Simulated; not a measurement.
# Mg17Al12: a trial structure relaxed

Where does Mg17Al12 go from the start given, structure listed in a database for this formula (I-43m, No. 217)?

Method: DFT PBE, scalar-relativistic, plane waves, PAW.

### 1 Starting point

The structure is cubic, space group I-43m (No. 217). The conventional cell has a = 10.436 Å, b = 10.436 Å, c = 10.436 Å, α = 90.00°, β = 90.00°, γ = 90.00°. Around Mg (site symmetry -43m) lie 4 Mg at 3.13 Å and 12 Al at 3.18 Å. Around Mg (site symmetry 3m) lie 4 Mg at 3.02 to 3.13 Å and 6 Al at 3.08 Å. Mg (site symmetry m) is surrounded by 5 Al at 2.87 to 3.15 Å and 7 Mg at 3.02 to 3.13 Å. Al (site symmetry m) has 3 Al at 2.67 to 2.74 Å and 8 Mg at 2.87 to 3.18 Å as nearest neighbours.

As a file:

```cif
data_structure
_symmetry_space_group_name_H-M 'P 1'
_symmetry_Int_Tables_number 1
_cell_length_a 9.0382
_cell_length_b 9.0382
_cell_length_c 9.0382
_cell_angle_alpha 109.471
_cell_angle_beta 109.471
_cell_angle_gamma 109.471
_cell_volume 568.37
loop_
_atom_site_label
_atom_site_type_symbol
_atom_site_fract_x
_atom_site_fract_y
_atom_site_fract_z
_atom_site_occupancy
Mg1 Mg 0.00000 0.00000 0.00000 1
Mg2 Mg 0.65403 0.00000 0.00000 1
Mg3 Mg 0.00000 0.65403 0.00000 1
Mg4 Mg 0.00000 0.00000 0.65403 1
Mg5 Mg 0.34597 0.34597 0.34597 1
Mg6 Mg 0.39759 0.68390 0.00000 1
Mg7 Mg 0.71369 0.31610 0.31610 1
Mg8 Mg 0.39759 0.00000 0.68390 1
Mg9 Mg 0.68390 0.39759 0.00000 1
Mg10 Mg 0.00000 0.39759 0.68390 1
Mg11 Mg 0.31610 0.71369 0.31610 1
Mg12 Mg 0.31610 0.31610 0.71369 1
Mg13 Mg 0.00000 0.68390 0.39759 1
Mg14 Mg 0.68390 0.00000 0.39759 1
Mg15 Mg 0.60241 0.60241 0.28631 1
Mg16 Mg 0.28631 0.60241 0.60241 1
Mg17 Mg 0.60241 0.28631 0.60241 1
Al1 Al 0.36675 0.18572 0.00000 1
Al2 Al 0.18103 0.81428 0.81428 1
Al3 Al 0.36675 0.00000 0.18572 1
Al4 Al 0.18572 0.36675 0.00000 1
Al5 Al 0.00000 0.36675 0.18572 1
Al6 Al 0.81428 0.18103 0.81428 1
Al7 Al 0.81428 0.81428 0.18103 1
Al8 Al 0.00000 0.18572 0.36675 1
Al9 Al 0.18572 0.00000 0.36675 1
Al10 Al 0.63325 0.63325 0.81897 1
Al11 Al 0.81897 0.63325 0.63325 1
Al12 Al 0.63325 0.81897 0.63325 1
```

### 2 A first look at the start

input.yaml

```yaml
crystal:
  lattice:
    - [-5.21823297, 5.21823297, 5.21823297]
    - [5.21823297, -5.21823297, 5.21823297]
    - [5.21823297, 5.21823297, -5.21823297]
  atoms:
    - { symbol: Mg, position: [0.0, 0.0, 0.0] }
    - { symbol: Mg, position: [0.65402652, 0.0, 0.0] }
    - { symbol: Mg, position: [0.0, 0.65402652, 0.0] }
    - { symbol: Mg, position: [0.0, 0.0, 0.65402652] }
    - { symbol: Mg, position: [0.34597348, 0.34597348, 0.34597348] }
    - { symbol: Mg, position: [0.39759328, 0.68390268, 0.0] }
    - { symbol: Mg, position: [0.7136906, 0.31609732, 0.31609732] }
    - { symbol: Mg, position: [0.39759328, 0.0, 0.68390268] }
    - { symbol: Mg, position: [0.68390268, 0.39759328, 0.0] }
    - { symbol: Mg, position: [0.0, 0.39759328, 0.68390268] }
    - { symbol: Mg, position: [0.31609732, 0.7136906, 0.31609732] }
    - { symbol: Mg, position: [0.31609732, 0.31609732, 0.7136906] }
    - { symbol: Mg, position: [0.0, 0.68390268, 0.39759328] }
    - { symbol: Mg, position: [0.68390268, 0.0, 0.39759328] }
    - { symbol: Mg, position: [0.60240672, 0.60240672, 0.2863094] }
    - { symbol: Mg, position: [0.2863094, 0.60240672, 0.60240672] }
    - { symbol: Mg, position: [0.60240672, 0.2863094, 0.60240672] }
    - { symbol: Al, position: [0.36674665, 0.18571754, 0.0] }
    - { symbol: Al, position: [0.18102911, 0.81428246, 0.81428246] }
    - { symbol: Al, position: [0.36674665, 0.0, 0.18571754] }
    - { symbol: Al, position: [0.18571754, 0.36674665, 0.0] }
    - { symbol: Al, position: [0.0, 0.36674665, 0.18571754] }
    - { symbol: Al, position: [0.81428246, 0.18102911, 0.81428246] }
    - { symbol: Al, position: [0.81428246, 0.81428246, 0.18102911] }
    - { symbol: Al, position: [0.0, 0.18571754, 0.36674665] }
    - { symbol: Al, position: [0.18571754, 0.0, 0.36674665] }
    - { symbol: Al, position: [0.63325335, 0.63325335, 0.81897089] }
    - { symbol: Al, position: [0.81897089, 0.63325335, 0.63325335] }
    - { symbol: Al, position: [0.63325335, 0.81897089, 0.63325335] }
basis:
  ecutwfc: 420
kpoints:
  mp_grid: { grid: [4, 4, 4] }
hamiltonian:
  xc: pbe
scf:
  occupations: { method: gaussian, width: 0.1 }
  lower_state_search: "off"
output:
  forces: true
  stress: true
  eigenvalues: true
```

Command:

```
$ dft run input.yaml --threads 4 --pin off --max-ram 10240MiB --backend cpu --events-out ev --progress --plain --runs-dir out
```

Output, shortened:

```text
[...]
SCF converged after 6 iterations
Free energy (F): -39155.350414 eV
[...]
E sigma→0 (E₀):  -39155.332136 eV
Entropy (-TS):   -0.036557 eV (-1.261 meV/atom)
Fermi energy:    6.786586 eV
[...]
--- Forces (eV/Å), atoms counted from 1 ---
  atom   1  Mg    -0.00000000    -0.00000000     0.00000000
  atom   2  Mg     0.00320308    -0.00320308    -0.00320308
  atom   3  Mg    -0.00320308     0.00320308    -0.00320308
  atom   4  Mg    -0.00320308    -0.00320308     0.00320308
  atom   5  Mg     0.00320308     0.00320308     0.00320308
  atom   6  Mg    -0.01418147     0.01418147     0.00416760
  atom   7  Mg    -0.00416760     0.01418147     0.01418147
  atom   8  Mg    -0.01418147     0.00416760     0.01418147
[...]
--- Stress (GPa, compression-positive) ---
        1.479400       0.000000       0.000000
       -0.000000       1.479400       0.000000
        0.000000       0.000000       1.479400
  P = ⅓ Tr σ = 1.4794 GPa (14.794 kbar)
--- Band table (eV; the first three rows and the last of 8) ---
[...]
```

Wall time 13 s (4 threads of Intel Xeon Platinum 8259CL at 2.50GHz (Skylake/Cascade Lake), shared host); peak memory 1.7 GiB.

From the probe: pressure 1.5 GPa, largest force 0.04 eV/Å, gap on this mesh none (metal). By this gap the next run takes a mesh of 6×6×6.

### 3 Full relaxation

Edit input.yaml of step 2 so:

```diff
@@ -38,3 +38,3 @@
 kpoints:
-  mp_grid: { grid: [4, 4, 4] }
+  mp_grid: { grid: [6, 6, 6] }
 hamiltonian:
@@ -43,3 +43,2 @@
   occupations: { method: gaussian, width: 0.1 }
-  lower_state_search: "off"
 output:
@@ -48 +47,6 @@
   eigenvalues: true
+relax:
+  adjacent_minimum: "off"
+  f_tol: 0.01
+  max_steps: 80
+  cell: { stress_tol: 0.05 }
```

Command:

```
$ dft run input.yaml --threads 4 --pin off --max-ram 10240MiB --backend cpu --events-out ev --progress --plain --runs-dir out
```

Output:

```text
Warning: RAYON_NUM_THREADS=4 ignored (pool sized by the plan → 4); use --threads N
Engine: dft, x86_64-unknown-linux-gnu
Pseudopotentials: kind: paw
Pseudopotential: Mg, paw, valence charge 10, recommended cutoff 420 eV (normal), Mg.paw
Pseudopotential: Al, paw, valence charge 3, recommended cutoff 420 eV (normal), Al.paw
Functional definition: PBE
  parameter kappa = 0.804
  parameter beta = 0.06672455060314922
  exchange = pbe_x(kappa = kappa, mu = beta*pi^2/3)
  correlation = pbe_c(beta = beta)
Crystal: 29 atoms, lattice volume = 568.369 Å³
Basis set: ecut = 420 eV, 11057 PW (Γ), exchange–correlation on 128×128×128 points (8 copies of the dense FFT grid, shifted against one another)
Bands: 132, of which v1, the nominal top of the filled ones, is band 103 counted from 1 (102 counted from 0)
Symmetry: 24 space group operations
Space group: I-43m (ITA 217), of the structure as read, at distance tolerance 8.3e-5 Å
k-points: 16 of 216 (time reversal used)
Non-local potential: Mg, projectors of the file, l = 0: 3, l = 1: 2, l = 2: 1
Non-local potential: Al, projectors of the file, l = 0: 2, l = 1: 2, l = 2: 1
PAW form: soft (Blöchl's): semilocal exchange-correlation on the pseudo side does not see the compensation charge
PAW one-centre angular grid: Mg, 110 points (default); XC on 64 Gauss nodes
PAW one-centre angular grid: Al, 110 points (default); XC on 64 Gauss nodes
Initial density: superposition of atomic densities (neutral atoms: chi_scale 0, normalization atom), corrected by the library's trained network
Initial wavefunctions: pseudopotential atomic-orbital guess
Functional: x = pbe(κ = 0.804, μ = 0.2195149727645171), c = pbe(β = 0.06672455060314922)
SCF iter   1: F=—  HF=-39155.253391 eV  |F-HF|=—  |Δ(HF+E_count)|=         —  Δρ=1.08e-3  dr2=1.34e-2  ethr=1.77e-3  ⟨swp⟩=7.7  Hψ=9106  notcnv=0  defer=47
preconditioner: auto → Kerker (q_TF=auto, 2.304 Å⁻¹)  [metal: Δε(μ)=0.006 eV  Ē_g=5.801 eV  σ=0.100 eV  W_gap=0.03  n_scr=134 (ndim 8)  ℏωp=13.0 eV  f_vac=0.000  D(μ)=11.68/eV (n_scr^D=78)]
SCF iter   2: F=—  HF=-39155.256444 eV  |F-HF|=—  |Δ(HF+E_count)|=   3.05e-3  Δρ=6.81e-4  dr2=5.43e-3  ethr=6.48e-6  ⟨swp⟩=2.0  Hψ=2881  notcnv=0  defer=57
SCF iter   3: F=—  HF=-39155.255665 eV  |F-HF|=—  |Δ(HF+E_count)|=   7.79e-4  Δρ=1.95e-4  dr2=2.60e-4  ethr=2.64e-6  ⟨swp⟩=2.0  Hψ=2323  notcnv=0  defer=57
SCF iter   4: F=—  HF=-39155.255557 eV  |F-HF|=—  |Δ(HF+E_count)|=   1.08e-4  Δρ=6.33e-5  dr2=4.02e-5  ethr=1.26e-7  ⟨swp⟩=2.0  Hψ=3065  notcnv=0  defer=57
SCF iter   5: F=—  HF=-39155.255311 eV  |F-HF|=—  |Δ(HF+E_count)|=   2.45e-4  Δρ=2.44e-5  dr2=5.82e-6  ethr=1.95e-8  ⟨swp⟩=2.0  Hψ=2312  notcnv=0  defer=57
SCF iter   6: F=—  HF=-39155.255310 eV  |F-HF|=—  |Δ(HF+E_count)|=   1.23e-6  Δρ=3.39e-6  dr2=1.13e-7  ethr=2.83e-9  ⟨swp⟩=2.6  Hψ=3028  notcnv=0  defer=57
SCF iter   7: F=-39155.255310 eV  HF=-39155.255310 eV  |F-HF|=3.78e-9  |Δ(HF+E_count)|=   2.84e-8  Δρ=8.18e-7  dr2=7.14e-9  ethr=4.85e-11  ⟨swp⟩=10.6  Hψ=9221  notcnv=0
SCF 1 converged in 7 iterations: F = -39155.255310 eV  dr2 = 7.14e-9
relax step   1: F+E_penalty+E_count = -39155.25531008 eV  Δ(F+E_penalty+E_count) = +0.000e0 eV  max|allowed force component| = 2.720e-2 eV/Å  Δτ_max = 0.0000 Å  P = +1.464 GPa  Ω = 568.369 Å³  (7 SCF iters, dr2 threshold 1.00e-7 eV, accepted)
[... 11 lines left out ...]
relax step   2: F+E_penalty+E_count = -39155.31916532 eV  Δ(F+E_penalty+E_count) = -6.386e-2 eV  max|allowed force component| = 9.122e-3 eV/Å  Δτ_max = 0.0060 Å  P = -0.314 GPa  Ω = 587.708 Å³  energy of the carried Pulay correction = -2.827e-3 eV  (4 SCF iters, dr2 threshold 2.90e-6 eV, accepted)
[... 9 lines left out ...]
relax step   3: F+E_penalty+E_count = -39155.32347257 eV  Δ(F+E_penalty+E_count) = -4.307e-3 eV  max|allowed force component| = 2.790e-3 eV/Å  Δτ_max = 0.0034 Å  P = -0.014 GPa  Ω = 584.181 Å³  energy of the carried Pulay correction = -2.318e-3 eV  (4 SCF iters, dr2 threshold 2.47e-7 eV, accepted)
[... 8 lines left out ...]
relax step   4: F+E_penalty+E_count = -39155.32615412 eV  Δ(F+E_penalty+E_count) = -2.682e-3 eV  max|allowed force component| = 2.788e-3 eV/Å  Δτ_max = 0.0000 Å  P = -0.007 GPa  Ω = 584.181 Å³  stress off target by 7.04e-3 GPa  SCF on the basis re-selected at this cell (its energy is not comparable with the rows above)  (5 SCF iters)
basis re-selected at this cell: Δ(F+E_penalty+E_count) = -2.682e-3 eV, ΔP = +0.007 GPa vs the last step (what re-selecting the basis moved, of the pressure what is left beyond the Pulay correction that the steps carried, after the strain that the cell walked since its last selection, with what the two solves' SCF thresholds leave and, on support functions, any second-order correction that the steps lacked; it is no measure of the basis error at this ecutwfc). This SCF's stress stands 7.04e-3 GPa from its target on what of the cell is left free (relax.cell.stress_tol is 5.00e-2 GPa) and its largest allowed force component is 2.79e-3 eV/Å (relax.f_tol is 1.00e-2 eV/Å): within both
SCF converged after 5 iterations
Free energy (F): -39155.326154 eV
Harris-Foulkes:  -39155.326154 eV  (|F-HF|=2.91e-11)
Internal energy: -39155.267634 eV  (E = F + TS)
E sigma→0 (E₀):  -39155.296894 eV
Entropy (-TS):   -0.058520 eV (-2.018 meV/atom)
Fermi energy:    6.510137 eV
--- Per-component energies (eV) ---
  E_band       = -5862.893973
  E_kinetic    = 1538.782351
  E_local      = -29285.196727  (includes V_loc(G=0)·N_el)
  E_nonlocal   = 1752.117583
  E_hartree    = 10811.046742
  E_xc         = -957.319819
  E_vxc        = -967.291734  (∫ρ·V_xc dr)
  E_paw        = -10580.772694  (= ΣΔE_a)
  E_vpaw       = -523.399301  (= ΣTr[D̂ρ^β])
  E_aug_tail   = -0.000079  (compensation charges beyond the density's cutoff)
  E_ewald      = -12433.924990
  E_smearing   = -0.058520  (= −TS)
  E_closure    = 0.000000  (closes the sum)
  Σ components = -39155.326154   (vs F -39155.326154, Δ=0.00e0)
--- Forces (eV/Å), atoms counted from 1 ---
  atom   1  Mg     0.00000000    -0.00000000    -0.00000000
  atom   2  Mg    -0.00278760     0.00278760     0.00278760
  atom   3  Mg     0.00278760    -0.00278760     0.00278760
  atom   4  Mg     0.00278760     0.00278760    -0.00278760
  atom   5  Mg    -0.00278760    -0.00278760    -0.00278760
  atom   6  Mg    -0.00049101     0.00049101     0.00172883
  atom   7  Mg    -0.00172883     0.00049101     0.00049101
  atom   8  Mg    -0.00049101     0.00172883     0.00049101
  atom   9  Mg     0.00049101    -0.00049101     0.00172883
  atom  10  Mg     0.00172883    -0.00049101     0.00049101
  atom  11  Mg     0.00049101    -0.00172883     0.00049101
  atom  12  Mg     0.00049101     0.00049101    -0.00172883
  atom  13  Mg     0.00172883     0.00049101    -0.00049101
  atom  14  Mg     0.00049101     0.00172883    -0.00049101
  atom  15  Mg    -0.00049101    -0.00049101    -0.00172883
  atom  16  Mg    -0.00172883    -0.00049101    -0.00049101
  atom  17  Mg    -0.00049101    -0.00172883    -0.00049101
  atom  18  Al     0.00002006    -0.00002006     0.00020475
  atom  19  Al    -0.00020475    -0.00002006    -0.00002006
  atom  20  Al     0.00002006     0.00020475    -0.00002006
  atom  21  Al    -0.00002006     0.00002006     0.00020475
  atom  22  Al     0.00020475     0.00002006    -0.00002006
  atom  23  Al    -0.00002006    -0.00020475    -0.00002006
  atom  24  Al    -0.00002006    -0.00002006    -0.00020475
  atom  25  Al     0.00020475    -0.00002006     0.00002006
  atom  26  Al    -0.00002006     0.00020475     0.00002006
  atom  27  Al     0.00002006     0.00002006    -0.00020475
  atom  28  Al    -0.00020475     0.00002006     0.00002006
  atom  29  Al     0.00002006    -0.00020475     0.00002006
  max |Σ_I F_I| component: 7.39e-17 eV/Å
--- Stress (GPa, compression-positive) ---
       -0.007039       0.000000       0.000000
       -0.000000      -0.007039      -0.000000
       -0.000000       0.000000      -0.007039
  P = ⅓ Tr σ = -0.0070 GPa (-0.070 kbar)
--- Band table (eV; the first three rows and the last of 16) ---
  k-point 0: bands = ["-69.8105", "-69.7092", "-69.7092", "-69.7092", "-69.7092", "-69.4917", "-69.4906", "-69.4906", "-69.4906", "-69.4901", "-69.4901", "-69.4894", "-69.4894", "-69.4894", "-69.4894", "-69.4894", "-69.4894", "-36.5662", "-36.5662", "-36.5662", "-36.4692", "-36.4689", "-36.4689", "-36.4689", "-36.4623", "-36.4623", "-36.4622", "-36.4622", "-36.4622", "-36.4622", "-36.4622", "-36.4622", "-36.2582", "-36.2582", "-36.2540", "-36.2540", "-36.2540", "-36.2507", "-36.2507", "-36.2507", "-36.2498", "-36.2498", "-36.2493", "-36.2463", "-36.2463", "-36.2463", "-36.2457", "-36.2457", "-36.2457", "-36.2433", "-36.2433", "-36.2419", "-36.2419", "-36.2419", "-36.2414", "-36.2414", "-36.2414", "-36.2378", "-36.2372", "-36.2372", "-36.2372", "-36.2369", "-36.2345", "-36.2345", "-36.2345", "-36.2336", "-36.2336", "-36.2336", "-2.3698", "-0.6779", "-0.6779", "-0.6779", "0.3599", "0.3599", "0.6923", "0.6923", "0.6923", "0.8966", "0.9765", "0.9765", "0.9765", "3.0580", "3.0580", "3.0580", "3.0645", "3.0645", "3.3750", "4.8721", "4.8721", "4.8721", "5.3274", "5.3274", "5.3274", "5.3381", "5.3381", "5.3381", "5.6254", "5.6254", "5.6254", "5.6326", "5.6326", "5.8741", "5.8741", "5.8741", "5.9366", "6.2241", "6.2241", "6.2343", "7.0329", "7.0329", "7.0329", "7.7570", "7.7570", "8.2161", "8.2161", "8.2161", "8.2427", "8.2427", "8.2427", "8.9769", "8.9769", "8.9769", "9.6096", "10.0813", "10.0859", "10.0859", "10.0859", "10.4529", "10.4529", "10.7609", "10.7609", "10.7609"]
[... 3 lines left out ...]
--- Relaxed structure (3 steps of the walk, 3 accepted, 1 SCFs on fresh bases) ---
  F+E_penalty+E_count = -39155.32615412 eV   max|allowed force component| = 2.788e-3 eV/Å   (the final SCF, on the basis selected at the relaxed cell)
  cell:  # Å, volume = 584.1808 Å³
    - [-5.266180712629377, 5.266180712629377, 5.266180712629377]
    - [5.266180712629377, -5.266180712629377, 5.266180712629377]
    - [5.266180712629377, 5.266180712629377, -5.266180712629377]
  atoms:
    - { symbol: Mg, position: [-2.5075918819019534e-21, -4.656956352104103e-21, -7.164548234007986e-22] }
    - { symbol: Mg, position: [0.655072113322416, 0.0, 0.0] }
    - { symbol: Mg, position: [0.0, 0.655072113322416, 0.0] }
    - { symbol: Mg, position: [0.0, 0.0, 0.655072113322416] }
    - { symbol: Mg, position: [0.34492788667758406, 0.34492788667758406, 0.34492788667758406] }
    - { symbol: Mg, position: [0.39774231334476484, 0.683958560897427, 0.0] }
    - { symbol: Mg, position: [0.7137837524473378, 0.31604143910257315, 0.31604143910257315] }
    - { symbol: Mg, position: [0.39774231334476484, 0.0, 0.683958560897427] }
    - { symbol: Mg, position: [0.683958560897427, 0.39774231334476484, 0.0] }
    - { symbol: Mg, position: [0.0, 0.39774231334476484, 0.683958560897427] }
    - { symbol: Mg, position: [0.31604143910257315, 0.7137837524473378, 0.31604143910257315] }
    - { symbol: Mg, position: [0.31604143910257315, 0.31604143910257315, 0.7137837524473378] }
    - { symbol: Mg, position: [0.0, 0.683958560897427, 0.39774231334476484] }
    - { symbol: Mg, position: [0.683958560897427, 0.0, 0.39774231334476484] }
    - { symbol: Mg, position: [0.6022576866552354, 0.6022576866552354, 0.2862162475526623] }
    - { symbol: Mg, position: [0.2862162475526623, 0.6022576866552354, 0.6022576866552354] }
    - { symbol: Mg, position: [0.6022576866552354, 0.2862162475526623, 0.6022576866552354] }
    - { symbol: Al, position: [0.3670333946727073, 0.18565944751858382, 0.0] }
    - { symbol: Al, position: [0.1813739471541235, 0.8143405524814162, 0.8143405524814162] }
    - { symbol: Al, position: [0.3670333946727073, 0.0, 0.18565944751858382] }
    - { symbol: Al, position: [0.18565944751858382, 0.3670333946727073, 0.0] }
    - { symbol: Al, position: [0.0, 0.3670333946727073, 0.18565944751858382] }
    - { symbol: Al, position: [0.8143405524814162, 0.1813739471541235, 0.8143405524814162] }
    - { symbol: Al, position: [0.8143405524814162, 0.8143405524814162, 0.18137394715412347] }
    - { symbol: Al, position: [0.0, 0.18565944751858382, 0.3670333946727073] }
    - { symbol: Al, position: [0.18565944751858382, 0.0, 0.3670333946727073] }
    - { symbol: Al, position: [0.6329666053272929, 0.6329666053272929, 0.8186260528458766] }
    - { symbol: Al, position: [0.8186260528458766, 0.6329666053272929, 0.6329666053272929] }
    - { symbol: Al, position: [0.6329666053272929, 0.8186260528458766, 0.6329666053272929] }
```

Run time: 2.2 min. Hardware: 4 threads of Intel Xeon Platinum 8259CL at 2.50GHz (Skylake/Cascade Lake), shared host; peak memory 2.2 GiB.

The steps of the relaxation:

| step | energy from step 1 (eV/cell) | largest force component (eV/Å) | pressure (GPa) | volume (Å³) |
| --- | --- | --- | --- | --- |
| 1 | 0.0000 | 0.0272 | 1.46 | 568.37 |
| 2 | -0.0639 | 0.0091 | -0.31 | 587.71 |
| 3 | -0.0682 | 0.0028 | -0.01 | 584.18 |
| 4 | -0.0708 | 0.0028 | -0.01 | 584.18 |

Step 1 is the start. Step 4 repeats the geometry before it on a plane-wave basis chosen anew for that cell, so its energy need not be comparable with the rows above.

|  | before | after | change |
| --- | --- | --- | --- |
| a (Å) | 9.038 | 9.121 | +0.9 % |
| b (Å) | 9.038 | 9.121 | +0.9 % |
| c (Å) | 9.038 | 9.121 | +0.9 % |
| volume (Å³/atom) | 19.60 | 20.14 | +2.8 % |
| shortest distance (Å) | 2.672 | 2.702 | +1.1 % |
| space group (0.01 Å) | I-43m | I-43m | same |

The run keeps the 24 symmetry operations of the start, so it could not have lowered the symmetry.

### 4 Results

Formation energies count from the elements, computed with the same settings in runs not shown here.

```
                          quantity                                                                         value
               cell (conventional)  a = 10.532 Å, b = 10.532 Å, c = 10.532 Å, α = 90.00°, β = 90.00°, γ = 90.00°
                       space group                                                               I-43m (No. 217)
                            volume                                                                 20.14 Å³/atom
                   gap on the mesh                                                                  none (metal)
formation energy from the elements                                                                -0.022 eV/atom
```

**Reading.** The space group stayed I-43m, and from the first guess the volume went from 19.60 to 20.14 Å³/atom. With -0.02 eV/atom it lies under the elements, which doesn't yet make it stable against other compounds of them.
